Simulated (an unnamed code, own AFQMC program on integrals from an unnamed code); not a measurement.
**The osmium atom (quintet): quantum Monte Carlo beside coupled cluster, def2-TZVP**

How near does AFQMC come to the top of the ladder for the osmium atom (quintet)?

Method: def2-TZVP, frozen cores; program: unnamed code, Gaussian basis, and an in-house AFQMC program on its integrals; all values are calculated.

Plan: PBE (unrestricted); r2SCAN (unrestricted); PBE0 (unrestricted); CCSD(T) on UHF; B3LYP (unrestricted); wB97M-V (unrestricted); B2PLYP (unrestricted); CCSDT(Q) on UHF; Phaseless AFQMC, CISD trial on UHF; Phaseless AFQMC, single-determinant trial on UHF; Free-projection AFQMC, CISD trial on UHF.

### 1 The atom

A free atom, in its lowest state of this spin that the program finds. No spin-orbit coupling is included. Elements past krypton take def2 core potentials.

1 atom, charge 0, spin multiplicity 5.

### 2 PBE (unrestricted)

The input, in.yaml:

```yaml
crystal:
  periodic: [false, false, false]
  atoms:
    - {symbol: Os, position_ang: [0.000000, 0.000000, 0.000000]}
basis:
  gaussian: {orbitals: def2-TZVP}
magnetization: {spin_polarized: true, initial_magnetization: 4}
hamiltonian: {xc: {name: PBE}}
output: {orbitals: {seedname: orbitals}}
```

Run with:

```
dft run in.yaml --threads 1 --pin off --events-out ev --progress --plain --max-ram 8192MiB --backend cpu
```

The log of the run:

```text
Functional definition: PBE
  name "PBE"
  cite "Perdew, Burke & Ernzerhof, Phys. Rev. Lett. 77, 3865 (1996) doi:10.1103/PhysRevLett.77.3865"
  parent pbe
  parameter kappa = 0.804
  parameter beta = 0.06672455060314922
  exchange = pbe_x(kappa = kappa, mu = beta*pi^2/3)
  correlation = pbe_c(beta = beta)
352 factors; their error is unknown
mean field evaluation 1: about -2462.3512 eV, gradient 2.0e1 eV
mean field evaluation 2: about -2457.8631 eV, gradient 4.0e1 eV
mean field evaluation 4: about -2464.9860 eV, gradient 4.6e0 eV
mean field evaluation 8: about -2465.1188 eV, gradient 1.0e0 eV
mean field evaluation 16: about -2465.1237 eV, gradient 8.0e-4 eV
mean field evaluation 32: about -2465.1237 eV, gradient 5.2e-2 eV
mean field evaluation 64: about -2465.1237 eV, gradient 9.0e-6 eV
mean field evaluation 96: about -2465.1237 eV, gradient 1.8e-2 eV
mean field evaluation 128: about -2465.0966 eV, gradient 6.6e-1 eV
mean field evaluation 160: about -2465.0786 eV, gradient 9.7e-2 eV
mean field evaluation 192: about -2465.0780 eV, gradient 9.9e-2 eV
mean field evaluation 224: about -2465.1232 eV, gradient 4.5e-2 eV
mean field -2465.12371261 eV, -90.5916255175 hartree, gradient 3.7e-6 eV, S^2 6.008648; 12 other end points of the search recorded, 0 dependent functions left out
reference -2465.12373749 eV, -90.5916264317 hartree; 10, 6 occupied and 30, 34 virtual orbitals, 352 factors
Total energy: -2465.12373749 eV, -90.5916264317 hartree
```

It took 8.5 s on 1 thread of AMD EPYC 7R13 (Zen 3), shared host; peak memory 1.6 GiB.

From the report: ⟨S²⟩ of the determinant 6.009 (pure quintet: 6.00).

### 3 r2SCAN (unrestricted)

Edit in.yaml of step 2 so:

```diff
@@ -7,3 +7,2 @@
 magnetization: {spin_polarized: true, initial_magnetization: 4}
-hamiltonian: {xc: {name: PBE}}
-output: {orbitals: {seedname: orbitals}}
+hamiltonian: {xc: {name: r2SCAN}}
```

The command is unchanged.

The log of the run, shortened:

```text
Functional definition: r2SCAN
  name "r2SCAN"
  cite "Furness, Kaplan, Ning, Perdew & Sun, J. Phys. Chem. Lett. 11, 8208 (2020) doi:10.1021/acs.jpclett.0c02405"
  cite "Furness, Kaplan, Ning, Perdew & Sun, J. Phys. Chem. Lett. 11, 9248 (2020) doi:10.1021/acs.jpclett.0c03077"
  parent r2scan
[...]
352 factors; their error is unknown
[...]
mean field -2465.31868517 eV, -90.5987906272 hartree, gradient 8.7e-6 eV, S^2 6.019211; 19 other end points of the search recorded, 0 dependent functions left out
reference -2465.31869911 eV, -90.5987911392 hartree; 10, 6 occupied and 30, 34 virtual orbitals, 352 factors
Total energy: -2465.31869911 eV, -90.5987911392 hartree
```

Wall time 17 s (1 thread of AMD EPYC 7R13 (Zen 3), shared host); peak memory 1.6 GiB.

From the report: ⟨S²⟩ of the determinant 6.019 (pure quintet: 6.00).

### 4 PBE0 (unrestricted)

Edit in.yaml of step 3 so:

```diff
@@ -7,2 +7,3 @@
 magnetization: {spin_polarized: true, initial_magnetization: 4}
-hamiltonian: {xc: {name: r2SCAN}}
+hamiltonian: {xc: {name: PBE0}}
+output: {orbitals: {seedname: orbitals}}
```

Launched as before.

The log of the run, shortened:

```text
Functional definition: PBE0
  name "PBE0"
  cite "Adamo & Barone, J. Chem. Phys. 110, 6158 (1999) doi:10.1063/1.478522"
  cite "Perdew, Burke & Ernzerhof, Phys. Rev. Lett. 77, 3865 (1996) doi:10.1103/PhysRevLett.77.3865"
  parent pbe
[...]
236 factors; integrals over basis functions are off by at most 2.0e-4 eV
[...]
mean field -2463.91843814 eV, -90.5473324979 hartree, gradient 2.7e-6 eV, S^2 6.011585; 4 other end points of the search recorded, 0 dependent functions left out
reference -2463.91845687 eV, -90.5473331862 hartree; 10, 6 occupied and 30, 34 virtual orbitals, 236 factors
Total energy: -2463.91845687 eV, -90.5473331862 hartree
```

It took 1.7 s on 1 thread of AMD EPYC 7R13 (Zen 3), shared host; peak memory 1.6 GiB.

From the report: ⟨S²⟩ of the determinant 6.012 (pure quintet: 6.00).

### 5 CCSD(T) on UHF

Edit in.yaml of step 4 so:

```diff
@@ -7,3 +7,2 @@
 magnetization: {spin_polarized: true, initial_magnetization: 4}
-hamiltonian: {xc: {name: PBE0}}
-output: {orbitals: {seedname: orbitals}}
+correlation: {method: ccsd_t, electrons: outside_noble_gas, hamiltonian_folder: ham}
```

Run with:

```
dft run in.yaml --threads 1 --pin off --events-out ev --progress --plain --max-ram 24576MiB --backend cuda --devices 0, --max-vram 18GiB
```

The log of the run, shortened:

```text
Functional definition: HF
  name "HF"
  cite "Fock, Z. Phys. 61, 126 (1930) doi:10.1007/BF01340294"
  parent pbe
[...]
236 factors; integrals over basis functions are off by at most 2.0e-4 eV
[...]
mean field -2444.57981231 eV, -89.8366511068 hartree, gradient 4.8e-10 eV, S^2 6.031425; 23 other end points of the search recorded, 0 dependent functions left out
determinant -2444.57981231 eV, -89.8366511068 hartree, with singles and doubles -2448.57359931 eV, -89.9834200718 hartree
determinant -2444.57973359 eV, -89.8366482137 hartree, with singles and doubles -2448.57390087 eV, -89.9834311538 hartree
determinant -2444.57960902 eV, -89.8366436359 hartree, with singles and doubles -2448.57437879 eV, -89.9834487171 hartree
determinant -2443.95203542 eV, -89.8135807314 hartree, with singles and doubles -2447.90369012 eV, -89.9588013631 hartree
[...]
determinant -2441.36186837 eV, -89.7183938481 hartree, with singles and doubles -2444.56896694 eV, -89.8362525467 hartree
determinant -2444.57981231 eV, -89.8366511068 hartree, with singles and doubles -2448.57376800 eV, -89.9834262712 hartree
determinant -2444.57973359 eV, -89.8366482137 hartree, with singles and doubles -2448.57409877 eV, -89.9834384266 hartree
determinant -2444.57960902 eV, -89.8366436359 hartree, with singles and doubles -2448.57461023 eV, -89.9834572226 hartree
[...]
4 core orbitals not correlated: weight in the atoms' cores, before any rotation towards them, 1.000 or more for the frozen orbitals, at most 0.000 for the correlated occupied ones
reference -2444.57960831 eV, -89.8366436097 hartree; 6, 2 occupied and 30, 34 virtual orbitals, 236 factors
second order -3.74438218 eV of doubles, -0.00000000 eV of singles
cycle   1  -3.87981936 eV  change   -1.4e-1 eV  update   5.6e-2
[...]
cycle  12  -3.99500023 eV  change    2.4e-7 eV  update   4.5e-6
perturbative correction -0.10020384 eV, -0.0036824231 hartree
Total energy: -2448.67481237 eV, -89.9871395832 hartree
```

It took 28 s on 1 × NVIDIA H100 80GB HBM3 with 1 thread of AMD EPYC 7R13 (Zen 3), shared host; peak host memory 1.6 GiB.

From the report: ⟨S²⟩ of the determinant 6.031 (pure quintet: 6.00); correlation -4.0952 eV; T1 0.018; largest double amplitude 0.07.

This run also writes the integrals to the folder ham.

### 6 B3LYP (unrestricted)

Edit in.yaml of step 5 so:

```diff
@@ -7,2 +7,2 @@
 magnetization: {spin_polarized: true, initial_magnetization: 4}
-correlation: {method: ccsd_t, electrons: outside_noble_gas, hamiltonian_folder: ham}
+hamiltonian: {xc: {name: B3LYP}}
```

Run with:

```
dft run in.yaml --threads 1 --pin off --events-out ev --progress --plain --max-ram 8192MiB --backend cpu
```

The log of the run, shortened:

```text
Functional definition: B3LYP
  name "B3LYP"
  cite "Stephens, Devlin, Chabalowski & Frisch, J. Phys. Chem. 98, 11623 (1994) doi:10.1021/j100096a001"
  cite "Becke, Phys. Rev. A 38, 3098 (1988) doi:10.1103/PhysRevA.38.3098"
  cite "Lee, Yang & Parr, Phys. Rev. B 37, 785 (1988) doi:10.1103/PhysRevB.37.785"
  cite "Vosko, Wilk & Nusair, Can. J. Phys. 58, 1200 (1980) doi:10.1139/p80-159"
[...]
399 factors; their error is unknown
[...]
mean field -2465.20581002 eV, -90.5946425418 hartree, gradient 3.4e-6 eV, S^2 6.008780; 5 other end points of the search recorded, 0 dependent functions left out
reference -2465.20595746 eV, -90.5946479602 hartree; 10, 6 occupied and 30, 34 virtual orbitals, 399 factors
Total energy: -2465.20595746 eV, -90.5946479602 hartree
```

Wall time 3.2 s (1 thread of AMD EPYC 7R13 (Zen 3), shared host); peak memory 1.6 GiB.

From the report: ⟨S²⟩ of the determinant 6.009 (pure quintet: 6.00).

### 7 wB97M-V (unrestricted)

Edit in.yaml of step 6 so:

```diff
@@ -7,2 +7,3 @@
 magnetization: {spin_polarized: true, initial_magnetization: 4}
-hamiltonian: {xc: {name: B3LYP}}
+hamiltonian: {xc: {name: wB97M-V}}
+output: {orbitals: {seedname: orbitals}}
```

Launched as before.

The log of the run, shortened:

```text
Functional definition: wB97M-V
  name "wB97M-V"
  cite "Mardirossian & Head-Gordon, J. Chem. Phys. 144, 214110 (2016) doi:10.1063/1.4952647"
  cite "Becke, J. Chem. Phys. 107, 8554 (1997) doi:10.1063/1.475007"
  cite "Vydrov & Van Voorhis, J. Chem. Phys. 133, 244103 (2010) doi:10.1063/1.3521275"
  # Of w^i u^j: cxij and so on, Table III.
[...]
  gx(w, u) = 1 - cx + cx01*u + cx10*w
  gss(w, u) = css00 + css04*u^4 + css10*w + css20*w^2 + css43*w^4*u^3
  gos(w, u) = cos00 + cos10*w + (cos20 + cos21*u)*w^2 + (cos60 + cos61*u)*w^6
[...]
      + integral(e_c_pw_mod_opposite_spin*gos(b97_w_opposite, b97_u_opposite)) + vv10(b, c)
364 factors; their error is unknown
68 factors; integrals over basis functions are off by at most 2.1e-4 eV
[...]
mean field -2461.75776486 eV, -90.4679292191 hartree, gradient 1.1e-5 eV, S^2 6.010171; 5 other end points of the search recorded, 0 dependent functions left out
reference -2461.75779289 eV, -90.4679302495 hartree; 10, 6 occupied and 30, 34 virtual orbitals, 364 factors
Total energy: -2461.75779289 eV, -90.4679302495 hartree
```

It took 9 s on 1 thread of AMD EPYC 7R13 (Zen 3), shared host; peak memory 1.6 GiB.

From the report: ⟨S²⟩ of the determinant 6.010 (pure quintet: 6.00).

### 8 B2PLYP (unrestricted)

Edit in.yaml of step 7 so:

```diff
@@ -7,3 +7,3 @@
 magnetization: {spin_polarized: true, initial_magnetization: 4}
-hamiltonian: {xc: {name: wB97M-V}}
-output: {orbitals: {seedname: orbitals}}
+hamiltonian: {xc: {name: B2PLYP}}
+correlation: {electrons: outside_noble_gas}
```

Same command.

The log of the run, shortened:

```text
Functional definition: B2PLYP
  name "B2PLYP"
  cite "Grimme, J. Chem. Phys. 124, 034108 (2006) doi:10.1063/1.2148954"
  cite "Becke, Phys. Rev. A 38, 3098 (1988) doi:10.1103/PhysRevA.38.3098"
  cite "Lee, Yang & Parr, Phys. Rev. B 37, 785 (1988) doi:10.1103/PhysRevB.37.785"
[...]
236 factors; integrals over basis functions are off by at most 2.0e-4 eV
[...]
mean field -2457.04694505 eV, -90.2948097842 hartree, gradient 1.6e-6 eV, S^2 6.013748; 6 other end points of the search recorded, 0 dependent functions left out
4 core orbitals not correlated: weight in the atoms' cores, before any rotation towards them, 1.000 or more for the frozen orbitals, at most 0.000 for the correlated occupied ones
reference -2457.04703514 eV, -90.2948130950 hartree; 6, 2 occupied and 30, 34 virtual orbitals, 236 factors
second order -4.60837068 eV of doubles, -0.00000000 eV of singles
Total energy: -2458.29129522 eV, -90.3405388097 hartree
```

Wall time 2.8 s (1 thread of AMD EPYC 7R13 (Zen 3), shared host); peak memory 1.6 GiB.

From the report: ⟨S²⟩ of the determinant 6.014 (pure quintet: 6.00).

(Part 1 of 2 ends here.)
